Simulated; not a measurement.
# C2HCl2FHf: one molecule under many settings, part 2 of 2

Gaussian basis; the settings change from run to run. Earlier steps stand in the parts before.

### 7 PBEsol/def2-TZVPD

Set apart from the defaults: atoms shaken by 0.08 Å, a point charge of 2.00 e beside it.

Input file in.yaml:

```yaml
crystal:
  periodic: [false, false, false]
  atoms:
    - {symbol: C, position_ang: [1.470868, -1.370074, 0.741072]}
    - {symbol: C, position_ang: [0.845135, -0.737328, 0.495127]}
    - {symbol: Hf, position_ang: [-0.907071, 0.518393, -0.426288]}
    - {symbol: F, position_ang: [-2.306651, -0.500081, -0.757985]}
    - {symbol: Cl, position_ang: [-0.103299, 1.844183, -2.178137]}
    - {symbol: Cl, position_ang: [-1.516571, 1.984787, 1.412074]}
    - {symbol: H, position_ang: [2.508062, -2.127973, 1.031009]}
basis:
  gaussian: {orbitals: def2-TZVPD, point_charges: [{charge: 2.00, position_ang: [6.470, -0.872, 0.415]}]}
hamiltonian: {xc: {name: PBEsol}}
```

Run with:

```bash
$ dft run in.yaml --threads 4 --pin off --events-out ev --progress --plain --max-ram 10444MiB
```

What it wrote:

```text
Functional definition: PBEsol
  name "PBEsol"
  cite "Perdew et al., Phys. Rev. Lett. 100, 136406 (2008) doi:10.1103/PhysRevLett.100.136406"
  cite "Perdew, Burke & Ernzerhof, Phys. Rev. Lett. 77, 3865 (1996) doi:10.1103/PhysRevLett.77.3865"
  parent pbesol
  exchange = pbesol_x
  correlation = pbesol_c
1523 factors; their error is unknown
mean field evaluation 1: about -31065.3965 eV, gradient 9.9e1 eV
mean field evaluation 2: about -30818.6771 eV, gradient 2.5e2 eV
mean field evaluation 4: about -31083.2938 eV, gradient 3.5e1 eV
mean field evaluation 8: about -31086.6181 eV, gradient 5.7e-1 eV
mean field evaluation 16: about -31086.5999 eV, gradient 1.2e-3 eV
mean field -31086.59986560 eV, -1142.4114738067 hartree, gradient 2.9e-5 eV, S^2 0.000000; 0 other end points of the search recorded, 0 dependent functions left out
reference -31086.59994876 eV, -1142.4114768628 hartree; 34, 34 occupied and 224, 224 virtual orbitals, 1523 factors
Total energy: -31086.59994876 eV, -1142.4114768628 hartree
```

Wall time 6 s (4 threads of Arm Neoverse N1, shared host); peak memory 0.33 GiB.

### 8 wPBEh/def2-TZVPP

This run has atoms shaken by 0.08 Å.

Input file in.yaml:

```yaml
crystal:
  periodic: [false, false, false]
  atoms:
    - {symbol: C, position_ang: [1.462687, -1.283900, 0.692458]}
    - {symbol: C, position_ang: [0.600543, -0.690834, 0.388944]}
    - {symbol: Hf, position_ang: [-0.956790, 0.682131, -0.383048]}
    - {symbol: F, position_ang: [-2.288365, -0.539679, -0.914005]}
    - {symbol: Cl, position_ang: [-0.066637, 1.914719, -2.205768]}
    - {symbol: Cl, position_ang: [-1.638050, 2.053781, 1.483341]}
    - {symbol: H, position_ang: [2.490251, -1.988503, 1.060735]}
basis:
  gaussian: {orbitals: def2-TZVPP}
hamiltonian: {xc: {name: wPBEh}}
output: {forces: true}
```

Launched as before.

What it wrote, shortened:

```text
Functional definition: wPBEh
  name "wPBEh"
  cite "Heyd, Scuseria & Ernzerhof, J. Chem. Phys. 118, 8207 (2003) doi:10.1063/1.1564060"
  cite "Krukau, Vydrov, Izmaylov & Scuseria, J. Chem. Phys. 125, 224106 (2006) doi:10.1063/1.2404663"
  cite "Heyd & Scuseria, J. Chem. Phys. 120, 7274 (2004) doi:10.1063/1.1668634"
  cite "Ernzerhof & Perdew, J. Chem. Phys. 109, 3313 (1998) doi:10.1063/1.476928"
  cite "Perdew, Burke & Ernzerhof, Phys. Rev. Lett. 77, 3865 (1996) doi:10.1103/PhysRevLett.77.3865"
  parent pbe
[...]
1629 factors; their error is unknown
99 factors; integrals over basis functions are off by at most 3.4e-7 eV
[...]
mean field -31153.24994004 eV, -1144.8608188653 hartree, gradient 2.5e-5 eV, S^2 0.000000; 0 other end points of the search recorded, 0 dependent functions left out
[...]
reference -31153.24998458 eV, -1144.8608205020 hartree; 34, 34 occupied and 213, 213 virtual orbitals, 1629 factors
Total energy: -31153.24998458 eV, -1144.8608205020 hartree
Atom 0 at     1.462687    -1.283900     0.692458 Å, force    18.245907   -12.608780     6.514363 eV/Å
Atom 1 at     0.600543    -0.690834     0.388944 Å, force   -14.715573    10.547286    -5.446948 eV/Å
Atom 2 at    -0.956790     0.682131    -0.383048 Å, force     0.478606    -0.026800     0.846211 eV/Å
Atom 3 at    -2.288365    -0.539679    -0.914005 Å, force     0.040183     0.320930    -0.012412 eV/Å
Atom 4 at    -0.066637     1.914719    -2.205768 Å, force    -0.281001    -0.341159     0.481714 eV/Å
Atom 5 at    -1.638050     2.053781     1.483341 Å, force     0.258211    -0.626748    -0.947844 eV/Å
Atom 6 at     2.490251    -1.988503     1.060735 Å, force    -4.026331     2.735271    -1.435084 eV/Å
Dipole moment:     0.216817    -0.144514     0.009812 e Å
```

Run time: 12 s. Hardware: 4 threads of Arm Neoverse N1, shared host; peak memory 0.84 GiB.

Largest force 23.116 eV/Å, dipole 1.25 D.

### 9 CAM-B3LYP/def2-SVPD

This run has D3(BJ) dispersion, relativity set to scalar.

Input file in.yaml:

```yaml
crystal:
  periodic: [false, false, false]
  atoms:
    - {symbol: C, position_ang: [1.646477, -1.347927, 0.711875]}
    - {symbol: C, position_ang: [0.742841, -0.636256, 0.322339]}
    - {symbol: Hf, position_ang: [-0.869962, 0.615721, -0.372173]}
    - {symbol: F, position_ang: [-2.288068, -0.509835, -0.891405]}
    - {symbol: Cl, position_ang: [-0.124021, 1.852234, -2.198958]}
    - {symbol: Cl, position_ang: [-1.548595, 1.998973, 1.373851]}
    - {symbol: H, position_ang: [2.441338, -1.972900, 1.054472]}
basis:
  gaussian: {orbitals: def2-SVPD}
hamiltonian: {xc: {name: CAM-B3LYP}, dispersion: d3bj, pseudopotentials: {relativity: scalar}}
output: {forces: true}
```

Launched as before.

What it wrote, shortened:

```text
Functional definition: CAM-B3LYP
  name "CAM-B3LYP"
  cite "Yanai, Tew & Handy, Chem. Phys. Lett. 393, 51 (2004) doi:10.1016/j.cplett.2004.06.011"
  cite "Iikura, Tsuneda, Yanai & Hirao, J. Chem. Phys. 115, 3540 (2001) doi:10.1063/1.1383587"
  cite "Becke, Phys. Rev. A 38, 3098 (1988) doi:10.1103/PhysRevA.38.3098"
  cite "Lee, Yang & Parr, Phys. Rev. B 37, 785 (1988) doi:10.1103/PhysRevB.37.785"
  cite "Vosko, Wilk & Nusair, Can. J. Phys. 58, 1200 (1980) doi:10.1139/p80-159"
[...]
  # Exact exchange under (alpha + beta erf(omega r))/r, Becke's under what is left of 1/r.
[...]
1518 factors; integrals over basis functions are off by at most 6.6e-4 eV
485 factors; integrals over basis functions are off by at most 2.5e-5 eV
[...]
mean field -31221.88946490 eV, -1147.3832748783 hartree, gradient 5.1e-5 eV, S^2 0.000000; 0 other end points of the search recorded, 0 dependent functions left out
[...]
reference -31221.88961365 eV, -1147.3832803446 hartree; 34, 34 occupied and 126, 126 virtual orbitals, 1518 factors
Total energy: -31222.08695429 eV, -1147.3905324795 hartree
Relativity: scalar
Atom 0 at     1.646477    -1.347927     0.711875 Å, force     0.147834    -0.113976     0.063611 eV/Å
Atom 1 at     0.742841    -0.636256     0.322339 Å, force    -0.262194     0.189562    -0.112346 eV/Å
Atom 2 at    -0.869962     0.615721    -0.372173 Å, force     0.289454     0.083173     0.111978 eV/Å
Atom 3 at    -2.288068    -0.509835    -0.891405 Å, force    -0.412622    -0.345415    -0.150319 eV/Å
Atom 4 at    -0.124021     1.852234    -2.198958 Å, force     0.110231     0.169560    -0.262037 eV/Å
Atom 5 at    -1.548595     1.998973     1.373851 Å, force    -0.095257     0.190735     0.253231 eV/Å
Atom 6 at     2.441338    -1.972900     1.054472 Å, force     0.222555    -0.173638     0.095882 eV/Å
Dipole moment:     0.274213    -0.210418     0.117982 e Å
```

Run time: 7.5 s. Hardware: 4 threads of Arm Neoverse N1, shared host; peak memory 0.57 GiB.

Largest force 0.559 eV/Å, dipole 1.75 D.

### 10 BLYP/def2-TZVPP

This run has charge +1, multiplicity 2, D3(BJ) with three-body dispersion.

Edit in.yaml of step 9 so:

```diff
@@ -11,4 +11,6 @@
 basis:
-  gaussian: {orbitals: def2-SVPD}
-hamiltonian: {xc: {name: CAM-B3LYP}, dispersion: d3bj, pseudopotentials: {relativity: scalar}}
+  gaussian: {orbitals: def2-TZVPP}
+total_charge: 1
+magnetization: {spin_polarized: true, initial_magnetization: 1}
+hamiltonian: {xc: {name: BLYP}, dispersion: d3bjatm}
 output: {forces: true}
```

The command is unchanged.

What it wrote, shortened:

```text
Functional definition: BLYP
  name "BLYP"
  cite "Becke, Phys. Rev. A 38, 3098 (1988) doi:10.1103/PhysRevA.38.3098"
  cite "Lee, Yang & Parr, Phys. Rev. B 37, 785 (1988) doi:10.1103/PhysRevB.37.785"
[...]
1521 factors; their error is unknown
[...]
mean field -31155.86666132 eV, -1144.9569815986 hartree, gradient 8.3e-6 eV, S^2 0.753389; 10 other end points of the search recorded, 0 dependent functions left out
[...]
reference -31155.86705964 eV, -1144.9569962365 hartree; 34, 33 occupied and 213, 214 virtual orbitals, 1521 factors
Total energy: -31156.29544158 eV, -1144.9727389824 hartree
Atom 0 at     1.646477    -1.347927     0.711875 Å, force     2.075281    -1.623097     0.894133 eV/Å
Atom 1 at     0.742841    -0.636256     0.322339 Å, force    -1.436383     1.227235    -0.623135 eV/Å
Atom 2 at    -0.869962     0.615721    -0.372173 Å, force    -1.180122    -0.113368    -0.465941 eV/Å
Atom 3 at    -2.288068    -0.509835    -0.891405 Å, force     0.097459     0.022230     0.037971 eV/Å
Atom 4 at    -0.124021     1.852234    -2.198958 Å, force     0.278290     0.326427    -0.433143 eV/Å
Atom 5 at    -1.548595     1.998973     1.373851 Å, force    -0.086362     0.363992     0.481338 eV/Å
Atom 6 at     2.441338    -1.972900     1.054472 Å, force     0.251837    -0.203418     0.108776 eV/Å
Dipole moment:     1.013177    -0.491894     0.424196 e Å
```

Run time: 55 s. Hardware: 4 threads of Arm Neoverse N1, shared host; peak memory 0.88 GiB.

Largest force 2.782 eV/Å, ⟨S²⟩ 0.753.

### 11 The runs in one table

```csv
level,charge,multiplicity,geometry,functions,energy (eV),time
wB97/x2c-TZVPPall,-1,2,relaxed,288,-440348.798,59 s
r2SCAN0/x2c-TZVPPall,0,3,shaken,288,-440282.341,4.8 min
r2SCANh/def2-SVP,0,3,shaken,115,-31143.091,17 s
wPBEh/def2-mTZVP,0,1,relaxed,140,-31153.882,5.5 s
rPW86-PBE/def2-TZVP,0,1,relaxed,213,-31200.378,11 s
PBEsol/def2-TZVPD,0,1,"shaken, point charge",258,-31086.600,6 s
wPBEh/def2-TZVPP,0,1,shaken,247,-31153.250,12 s
CAM-B3LYP/def2-SVPD,0,1,relaxed,160,-31222.087,7.5 s
BLYP/def2-TZVPP,1,2,relaxed,247,-31156.295,55 s
```

### 12 Outcome

What follows sums up all 2 parts.

| quantity | value |
| --- | --- |
| runs | 9 |
| quickest | wPBEh/def2-mTZVP, 5.5 s |
| slowest | r2SCAN0/x2c-TZVPPall, 4.8 min |
| spread of total energies, same state and geometry | 68.2 eV |
| dipole, same state and geometry | 1.58 to 1.86 D |

In words: Run time spans a factor of 52, from wPBEh/def2-mTZVP to r2SCAN0/x2c-TZVPPall. The jobs differ in tasks and options as well as level. The totals spread over 68 eV; they can't be compared across methods or bases. Some of these runs are scalar-relativistic and others not, which shifts the totals of all-electron atoms past neon by eV; core potentials, where a basis has them, take the core out of the total altogether. At the PBE0-D4/def2-TZVP geometry and in the same state, runs without warnings or point charges leave forces up to 0.86 eV/Å (rPW86-PBE/def2-TZVP), against 23.1 eV/Å where the atoms were moved. At that geometry and state the dipole changes by 18 % between the lowest and highest value.
